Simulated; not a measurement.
# InSe2: a frozen normal mode

Aim: for InSe2, freeze in mode 17 at growing amplitude.

Program: an electronic-structure code. Level of theory: DFT PBE, scalar-relativistic, plane waves, PAW. These are calculated values, not measurements.

1 further run of the same task is left out (set aside as unsound or not needed). Runs told in other sessions of the task aren't counted.

**1. Starting point**

Symmetry: P4/nmm, No. 129, tetragonal system. The conventional cell has a = 3.887 Å, b = 3.887 Å, c = 9.733 Å, α = 90.00°, β = 90.00°, γ = 90.00°. Around In (site symmetry 4mm) lie 4 Se at 2.83 Å. Around Se (site symmetry 4mm) lie 4 In at 2.83 Å. Around Se (site symmetry -4m2) lie 4 Se at 2.75 Å.

Coordinates:

```cif
data_structure
_symmetry_space_group_name_H-M 'P4/nmm:1'
_symmetry_Int_Tables_number 129
_cell_length_a 3.8874
_cell_length_b 3.8874
_cell_length_c 9.7325
_cell_angle_alpha 90.000
_cell_angle_beta 90.000
_cell_angle_gamma 90.000
_cell_volume 147.08
loop_
_atom_site_label
_atom_site_type_symbol
_atom_site_symmetry_multiplicity
_atom_site_Wyckoff_symbol
_atom_site_fract_x
_atom_site_fract_y
_atom_site_fract_z
_atom_site_occupancy
In1 In 2 c 0.00000 0.50000 0.70359 1
Se1 Se 2 c 0.00000 0.50000 0.36579 1
Se2 Se 2 a 0.00000 0.00000 0.00000 1
```

It goes back to an entry of the Materials Project, which need not be the stable form.

This cell was relaxed beforehand with the same method: volume 24.51 Å³/atom, gap on the mesh none (metal).

**2. The reference cell**

The reference gives a free energy of -33073.1859 eV, pressure -0.08 GPa, largest force 0.019 eV/Å and gap on the mesh none (metal). It was computed beforehand with the settings of the runs below.

**3. The scan: a frozen normal mode**

Mode 17 of the phonon run on this cell, counted from the lowest, is frozen in: each atom moves by x times its row below, so x is the largest displacement.

```
atom      ux     uy     uz
 In1   0.025  0.000  0.000
 In2  -0.025  0.000  0.000
 Se3   0.000  0.000  0.000
 Se4   0.000  0.000  0.000
 Se5   1.000  0.000  0.000
 Se6  -1.000  0.000  0.000
```

**4. At x = -0.200 Å**

File input.yaml:

```yaml
crystal:
  lattice:
    - [3.8873932726, 0.0, 0.0]
    - [0.0, 3.8873932726, 0.0]
    - [0.0, 0.0, 9.7325349602]
  atoms:
    - { symbol: In, position: [-0.0012966348, 0.5, 0.7035851637] }
    - { symbol: In, position: [0.5012966348, 0.0, 0.2964148363] }
    - { symbol: Se, position: [1.88336e-05, 0.5, 0.3657877574] }
    - { symbol: Se, position: [0.4999811664, 0.0, 0.6342122426] }
    - { symbol: Se, position: [-0.0514483578, 0.0, 0.0] }
    - { symbol: Se, position: [0.5514483578, 0.5, 0.0] }
basis:
  ecutwfc: 420
kpoints:
  mp_grid: { grid: [12, 12, 6] }
hamiltonian:
  xc: pbe
scf:
  occupations: { method: gaussian, width: 0.15 }
output:
  forces: true
  stress: true
  eigenvalues: true
```

The run is started by

```console
dft run input.yaml --threads 2 --pin off --max-ram 5120MiB --backend cpu --events-out ev --progress --plain --runs-dir out
```

Log (excerpt; [...] marks lines left out):

```text
Warning: RAYON_NUM_THREADS=2 ignored (pool sized by the plan → 2); use --threads N
[...]
Pseudopotentials: kind: paw
Pseudopotential: In, paw, valence charge 13, recommended cutoff 420 eV (normal), In.paw
Pseudopotential: Se, paw, valence charge 16, recommended cutoff 420 eV (normal), Se.paw
Functional definition: PBE
[...]
Crystal: 6 atoms, lattice volume = 147.076 Å³
Basis set: ecut = 420 eV, 2913 PW (Γ), exchange–correlation on 54×54×144 points (8 copies of the dense FFT grid, shifted against one another)
Bands: 54, of which v1, the nominal top of the filled ones, is band 45 counted from 1 (44 counted from 0)
Symmetry: 4 space group operations
Space group: P21/m (ITA 11), of the structure as read, at distance tolerance 5.3e-5 Å
k-points: 266 of 864
[...]
SCF iter   1: F=—  HF=-33072.916984 eV  |F-HF|=—  |Δ(HF+E_count)|=         —  Δρ=2.51e-3  dr2=1.29e-2  ethr=1.77e-3  ⟨swp⟩=6.5  Hψ=54793  notcnv=0  defer=46
[...]
SCF iter   9: F=-33072.914802 eV  HF=-33072.914802 eV  |F-HF|=1.01e-8  |Δ(HF+E_count)|=   1.54e-7  Δρ=4.42e-6  dr2=3.57e-8  ethr=1.11e-10  ⟨swp⟩=7.3  Hψ=70793  notcnv=0
[...]
SCF converged after 9 iterations
Free energy (F): -33072.914802 eV
[...]
E sigma→0 (E₀):  -33072.905369 eV
Entropy (-TS):   -0.018867 eV (-3.145 meV/atom)
Fermi energy:    9.180596 eV
[...]
--- Forces (eV/Å), atoms counted from 1 ---
  atom   1  In     0.05219778     0.00000000    -0.12646400
  atom   2  In    -0.05219778     0.00000000     0.12646400
  atom   3  Se    -0.00253584     0.00000000    -0.04085296
  atom   4  Se     0.00253584     0.00000000     0.04085296
  atom   5  Se     1.15921065     0.00000000    -0.04732663
  atom   6  Se    -1.15921065     0.00000000     0.04732663
[...]
--- Stress (GPa, compression-positive) ---
        1.306836       0.000000      -0.377442
        0.000000       3.543929       0.000000
       -0.377442       0.000000       0.562379
  P = ⅓ Tr σ = 1.8044 GPa (18.044 kbar)
--- Band table (eV; the first three rows and the last of 266) ---
[...]
```

Run time: 21 s. Hardware: 2 threads of AMD EPYC 9R45 (Zen 5), shared host; peak memory 1.5 GiB.

**5. At x = 0.150 Å**

File input.yaml:

```yaml
crystal:
  lattice:
    - [3.8873932726, 0.0, 0.0]
    - [0.0, 3.8873932726, 0.0]
    - [0.0, 0.0, 9.7325349602]
  atoms:
    - { symbol: In, position: [0.0009724761, 0.5, 0.7035851637] }
    - { symbol: In, position: [0.4990275239, 0.0, 0.2964148363] }
    - { symbol: Se, position: [-1.41252e-05, 0.5, 0.3657877574] }
    - { symbol: Se, position: [0.5000141252, 0.0, 0.6342122426] }
    - { symbol: Se, position: [0.0385862684, 0.0, 0.0] }
    - { symbol: Se, position: [0.4614137316, 0.5, 0.0] }
basis:
  ecutwfc: 420
kpoints:
  mp_grid: { grid: [12, 12, 6] }
hamiltonian:
  xc: pbe
scf:
  occupations: { method: gaussian, width: 0.15 }
output:
  forces: true
  stress: true
  eigenvalues: true
```

The run is started by

```console
dft run input.yaml --threads 2 --pin off --max-ram 5120MiB --backend cpu --events-out ev --progress --plain --runs-dir out
```

Log (excerpt; [...] marks lines left out):

```text
[...]
SCF converged after 9 iterations
Free energy (F): -33073.023454 eV
[...]
E sigma→0 (E₀):  -33073.013981 eV
Entropy (-TS):   -0.018946 eV (-3.158 meV/atom)
Fermi energy:    9.107758 eV
[...]
--- Forces (eV/Å), atoms counted from 1 ---
  atom   1  In    -0.04160733     0.00000000    -0.07710392
  atom   2  In     0.04160733     0.00000000     0.07710392
  atom   3  Se     0.00245695     0.00000000    -0.03113437
  atom   4  Se    -0.00245695     0.00000000     0.03113437
  atom   5  Se    -0.98820246     0.00000000    -0.02946559
  atom   6  Se     0.98820246     0.00000000     0.02946559
[...]
--- Stress (GPa, compression-positive) ---
        0.789016       0.000000       0.300011
        0.000000       1.888497       0.000000
        0.300011       0.000000       0.371087
  P = ⅓ Tr σ = 1.0162 GPa (10.162 kbar)
--- Band table (eV; the first three rows and the last of 266) ---
[...]
```

Wall time 22 s (2 threads of AMD EPYC 9R45 (Zen 5), shared host); peak memory 1.5 GiB.

**6. x = -0.100 Å**

File input.yaml:

```yaml
crystal:
  lattice:
    - [3.8873932726, 0.0, 0.0]
    - [0.0, 3.8873932726, 0.0]
    - [0.0, 0.0, 9.7325349602]
  atoms:
    - { symbol: In, position: [-0.0006483174, 0.5, 0.7035851637] }
    - { symbol: In, position: [0.5006483174, 0.0, 0.2964148363] }
    - { symbol: Se, position: [9.4168e-06, 0.5, 0.3657877574] }
    - { symbol: Se, position: [0.4999905832, 0.0, 0.6342122426] }
    - { symbol: Se, position: [-0.0257241789, 0.0, 0.0] }
    - { symbol: Se, position: [0.5257241789, 0.5, 0.0] }
basis:
  ecutwfc: 420
kpoints:
  mp_grid: { grid: [12, 12, 6] }
hamiltonian:
  xc: pbe
scf:
  occupations: { method: gaussian, width: 0.15 }
output:
  forces: true
  stress: true
  eigenvalues: true
```

The run is started by

```console
dft run input.yaml --threads 2 --pin off --max-ram 5120MiB --backend cpu --events-out ev --progress --plain --runs-dir out
```

Log (excerpt; [...] marks lines left out):

```text
[...]
SCF converged after 9 iterations
Free energy (F): -33073.109817 eV
[...]
E sigma→0 (E₀):  -33073.099778 eV
Entropy (-TS):   -0.020078 eV (-3.346 meV/atom)
Fermi energy:    9.070388 eV
[...]
--- Forces (eV/Å), atoms counted from 1 ---
  atom   1  In     0.02846832     0.00000000    -0.04418955
  atom   2  In    -0.02846832     0.00000000     0.04418955
  atom   3  Se    -0.00126087     0.00000000    -0.02694938
  atom   4  Se     0.00126087     0.00000000     0.02694938
  atom   5  Se     0.72698144     0.00000000    -0.00523009
  atom   6  Se    -0.72698144     0.00000000     0.00523009
[...]
--- Stress (GPa, compression-positive) ---
        0.441024       0.000000      -0.198136
        0.000000       0.578761       0.000000
       -0.198136       0.000000       0.240156
  P = ⅓ Tr σ = 0.4200 GPa (4.200 kbar)
--- Band table (eV; the first three rows and the last of 266) ---
[...]
```

Run time: 22 s. Hardware: 2 threads of AMD EPYC 9R45 (Zen 5), shared host; peak memory 1.5 GiB.

**7. At x = 0.050 Å**

File input.yaml:

```yaml
crystal:
  lattice:
    - [3.8873932726, 0.0, 0.0]
    - [0.0, 3.8873932726, 0.0]
    - [0.0, 0.0, 9.7325349602]
  atoms:
    - { symbol: In, position: [0.0003241587, 0.5, 0.7035851637] }
    - { symbol: In, position: [0.4996758413, 0.0, 0.2964148363] }
    - { symbol: Se, position: [-4.7084e-06, 0.5, 0.3657877574] }
    - { symbol: Se, position: [0.5000047084, 0.0, 0.6342122426] }
    - { symbol: Se, position: [0.0128620895, 0.0, 0.0] }
    - { symbol: Se, position: [0.4871379105, 0.5, 0.0] }
basis:
  ecutwfc: 420
kpoints:
  mp_grid: { grid: [12, 12, 6] }
hamiltonian:
  xc: pbe
scf:
  occupations: { method: gaussian, width: 0.15 }
output:
  forces: true
  stress: true
  eigenvalues: true
```

The run is started by

```console
dft run input.yaml --threads 2 --pin off --max-ram 5120MiB --backend cpu --events-out ev --progress --plain --runs-dir out
```

Log (excerpt; [...] marks lines left out):

```text
[...]
SCF converged after 9 iterations
Free energy (F): -33073.166129 eV
[...]
E sigma→0 (E₀):  -33073.156299 eV
Entropy (-TS):   -0.019661 eV (-3.277 meV/atom)
Fermi energy:    9.034883 eV
[...]
--- Forces (eV/Å), atoms counted from 1 ---
  atom   1  In    -0.01452854     0.00000000    -0.01337763
  atom   2  In     0.01452854     0.00000000     0.01337763
  atom   3  Se     0.00030006     0.00000000    -0.02177065
  atom   4  Se    -0.00030006     0.00000000     0.02177065
  atom   5  Se    -0.38787415     0.00000000     0.00125751
  atom   6  Se     0.38787415     0.00000000    -0.00125751
[...]
--- Stress (GPa, compression-positive) ---
        0.039856       0.000000       0.098312
        0.000000      -0.019836       0.000000
        0.098312       0.000000       0.114588
  P = ⅓ Tr σ = 0.0449 GPa (0.449 kbar)
--- Band table (eV; the first three rows and the last of 266) ---
[...]
```

It took 22 s on 2 threads of AMD EPYC 9R45 (Zen 5), shared host; peak memory 1.5 GiB.

**8. At x = 0.175 Å**

File input.yaml:

```yaml
crystal:
  lattice:
    - [3.8873932726, 0.0, 0.0]
    - [0.0, 3.8873932726, 0.0]
    - [0.0, 0.0, 9.7325349602]
  atoms:
    - { symbol: In, position: [0.0011345554, 0.5, 0.7035851637] }
    - { symbol: In, position: [0.4988654446, 0.0, 0.2964148363] }
    - { symbol: Se, position: [-1.64794e-05, 0.5, 0.3657877574] }
    - { symbol: Se, position: [0.5000164794, 0.0, 0.6342122426] }
    - { symbol: Se, position: [0.0450173131, 0.0, 0.0] }
    - { symbol: Se, position: [0.4549826869, 0.5, 0.0] }
basis:
  ecutwfc: 420
kpoints:
  mp_grid: { grid: [12, 12, 6] }
hamiltonian:
  xc: pbe
scf:
  occupations: { method: gaussian, width: 0.15 }
output:
  forces: true
  stress: true
  eigenvalues: true
```

The run is started by

```console
dft run input.yaml --threads 2 --pin off --max-ram 5120MiB --backend cpu --events-out ev --progress --plain --runs-dir out
```

Log (excerpt; [...] marks lines left out):

```text
Warning: RAYON_NUM_THREADS=2 ignored (pool sized by the plan → 2); use --threads N
[...]
[... 4 set-up lines as earlier in the session ...]
[...]
Crystal: 6 atoms, lattice volume = 147.076 Å³
Basis set: ecut = 420 eV, 2913 PW (Γ), exchange–correlation on 54×54×144 points (8 copies of the dense FFT grid, shifted against one another)
Bands: 54, of which v1, the nominal top of the filled ones, is band 45 counted from 1 (44 counted from 0)
[... 2 set-up lines as earlier in the session ...]
k-points: 266 of 864
[...]
SCF iter   1: F=—  HF=-33072.974372 eV  |F-HF|=—  |Δ(HF+E_count)|=         —  Δρ=2.52e-3  dr2=1.83e-2  ethr=1.77e-3  ⟨swp⟩=6.5  Hψ=54570  notcnv=0  defer=49
[...]
SCF iter   9: F=-33072.971175 eV  HF=-33072.971175 eV  |F-HF|=3.46e-9  |Δ(HF+E_count)|=   5.93e-8  Δρ=4.50e-6  dr2=3.08e-8  ethr=1.11e-10  ⟨swp⟩=8.5  Hψ=63892  notcnv=0
[...]
SCF converged after 9 iterations
Free energy (F): -33072.971175 eV
[...]
E sigma→0 (E₀):  -33072.962052 eV
Entropy (-TS):   -0.018245 eV (-3.041 meV/atom)
Fermi energy:    9.133964 eV
[...]
--- Forces (eV/Å), atoms counted from 1 ---
  atom   1  In    -0.04751453     0.00000000    -0.09797023
  atom   2  In     0.04751453     0.00000000     0.09797023
  atom   3  Se     0.00283030     0.00000000    -0.03439620
  atom   4  Se    -0.00283030     0.00000000     0.03439620
  atom   5  Se    -1.09290665     0.00000000    -0.03943826
  atom   6  Se     1.09290665     0.00000000     0.03943826
[...]
--- Stress (GPa, compression-positive) ---
        1.014789       0.000000       0.346727
        0.000000       2.685128       0.000000
        0.346726       0.000000       0.453651
  P = ⅓ Tr σ = 1.3845 GPa (13.845 kbar)
--- Band table (eV; the first three rows and the last of 266) ---
[...]
```

It took 22 s on 2 threads of AMD EPYC 9R45 (Zen 5), shared host; peak memory 1.5 GiB.

(Continued in part 2 of 2.)
